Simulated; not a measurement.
# GaH3+ (doublet): trial inputs and their diagnosis at distance Ga1–H3 = 1.250 Å

2 inputs are run for GaH3+ (doublet) as typed; the log has to tell whether the result can be used and what must change.

Computed with an electronic-structure code, Gaussian basis. Level: the settings change from run to run.

37 further runs of the same task are left out: 23 for a known fault of the program, 12 that didn't finish, 2 set aside as unsound or not needed. Runs told in other sessions of the task aren't counted.

## (1) What is computed

The geometry derives from a PBE0/def2-TZVP stationary point (not a proven minimum). One bond is set to the value named and the two fragments are kept rigid. No spin-orbit coupling is included. The filled d shell of Ga may be among the frozen orbitals whatever the setting's name suggests.

4 atoms, charge 1, spin multiplicity 2.

Atoms are counted from 1 here; the program's logs count them from 0.

Bond lengths: Ga1–H3 1.250 Å, Ga1–H4 1.532 Å. Angles: H3–Ga1–H4 170.9°.

## (2) Input 1

The input, in.yaml:

```yaml
crystal:
  periodic: [false, false, false]
  atoms:
    - {symbol: Ga, position_ang: [0.000000, 0.025645, -0.003895]}
    - {symbol: H, position_ang: [0.000000, -2.046946, -0.003895]}
    - {symbol: H, position_ang: [0.000000, 0.125270, -1.249919]}
    - {symbol: H, position_ang: [0.000000, 0.147750, 1.523275]}
basis:
  gaussian: {orbitals: 6-31G}
total_charge: 1
correlation: {method: sc_nevpt2, electrons: outside_noble_gas, active_space: {window: {electrons: 3, orbitals: 3}}}
magnetization: {spin_polarized: true, initial_magnetization: 1}
```

Command:

```
dft run in.yaml --threads 1 --pin off --events-out ev --progress --plain --max-ram 2393MiB
```

The log of the run:

```text
Error: invalid value for `correlation.active_space`: it starts from restricted Hartree–Fock orbitals; set hamiltonian.xc: hf without magnetization.spin_polarized
```

Wall time 0.03 s (1 thread of Arm Neoverse V1, shared host).

**Diagnosis.** The run was refused. An active space is asked on unrestricted orbitals. To mend it, drop spin_polarized: true.

## (3) Input 2

The input, in.yaml:

```yaml
crystal:
  periodic: [false, false, false]
  atoms:
    - {symbol: Ga, position_ang: [0.000000, 0.013571, -0.002061]}
    - {symbol: H, position_ang: [0.000000, -1.083244, -0.002061]}
    - {symbol: H, position_ang: [0.000000, 0.066293, -0.661457]}
    - {symbol: H, position_ang: [0.000000, 0.078189, 0.806117]}
basis:
  gaussian: {orbitals: 6-31G}
total_charge: 1
magnetization: {spin_polarized: true, initial_magnetization: 1}
correlation: {method: ccsdt_q_b, electrons: outside_noble_gas}
```

Same command.

The log of the run:

```text
Functional definition: HF
  name "HF"
  cite "Fock, Z. Phys. 61, 126 (1930) doi:10.1007/BF01340294"
  parent pbe
  exchange = exact_x
  correlation = 0
587 factors; integrals over basis functions are off by at most 2.3e-7 eV
mean field evaluation 1: about -52307.7291 eV, gradient 9.6e0 eV
mean field evaluation 2: about -52307.7596 eV, gradient 9.7e0 eV
mean field evaluation 4: about -52308.3070 eV, gradient 1.4e0 eV
mean field evaluation 8: about -52308.3151 eV, gradient 3.3e-3 eV
mean field evaluation 16: about -52308.3125 eV, gradient 3.9e-1 eV
mean field evaluation 32: about -52305.4507 eV, gradient 1.4e-3 eV
a density is far from that of the atoms, so the factors are made again for it
613 factors; integrals over basis functions are off by at most 6.4e-8 eV
mean field evaluation 64: about -52308.3151 eV, gradient 1.1e-6 eV
mean field evaluation 96: about -52305.4500 eV, gradient 2.1e-1 eV
mean field -52308.31511152 eV, -1922.2951244990 hartree, gradient 3.2e-6 eV, S^2 0.763570; 2 other end points of the search recorded, 0 dependent functions left out
determinant -52308.31511152 eV, -1922.2951244990 hartree, with singles and doubles -52309.55120499 eV, -1922.3405500963 hartree
determinant -52305.45070179 eV, -1922.1898593829 hartree, with singles and doubles -52306.70482394 eV, -1922.2359475218 hartree
14 core orbitals not correlated: weight in the atoms' cores, before any rotation towards them, 0.959 or more for the frozen orbitals, at most 0.021 for the correlated occupied ones
reference -52308.31511152 eV, -1922.2951244990 hartree; 3, 2 occupied and 18, 19 virtual orbitals, 613 factors
second order -0.92040035 eV of doubles, -0.00000000 eV of singles
cycle   1  -1.13908115 eV  change   -2.2e-1 eV  update   3.5e-2
cycle   2  -1.24985096 eV  change   -1.1e-1 eV  update   1.5e-2
cycle   3  -1.25542413 eV  change   -5.6e-3 eV  update   4.2e-3
cycle   4  -1.25604282 eV  change   -6.2e-4 eV  update   1.0e-3
cycle   5  -1.25595895 eV  change    8.4e-5 eV  update   2.9e-4
cycle   6  -1.25601443 eV  change   -5.5e-5 eV  update   1.5e-4
cycle   7  -1.25603493 eV  change   -2.1e-5 eV  update   8.5e-5
cycle   8  -1.25600175 eV  change    3.3e-5 eV  update   3.8e-5
cycle   9  -1.25601505 eV  change   -1.3e-5 eV  update   1.1e-5
cycle  10  -1.25601690 eV  change   -1.8e-6 eV  update   2.8e-6
cycle  11  -1.25601687 eV  change    2.5e-8 eV  update   9.6e-7
cycle  12  -1.25601650 eV  change    3.7e-7 eV  update   3.0e-7
perturbative correction -0.00015261 eV, -0.0000056082 hartree
Total energy: -52309.57128063 eV, -1922.3412878623 hartree
```

Wall time 2.8 s (1 thread of Arm Neoverse V1, shared host).

**Diagnosis.** The run converged, which proves nothing about the input. The coordinates are scaled by the bohr-ångström factor. The shortest distance is 0.66 Å, against 1.25 Å in the geometry of step 1. Its energy belongs to another geometry. Fix: restore the coordinates in ångström.

## (4) How the runs ended

| input | level | ended | cause | time |
| --- | --- | --- | --- | --- |
| 1 | NEVPT2(3,3)/6-31G | refused | an active space is asked on unrestricted orbitals | 0.03 s |
| 2 | CCSDT(Q)/B on UHF/6-31G | converged | the coordinates are scaled by the bohr-ångström factor | 2.8 s |

1 refused, 1 converged. The input that converges on a wrong geometry or spin is the dangerous one: no error points at it, so geometry and ⟨S²⟩ have to be checked.
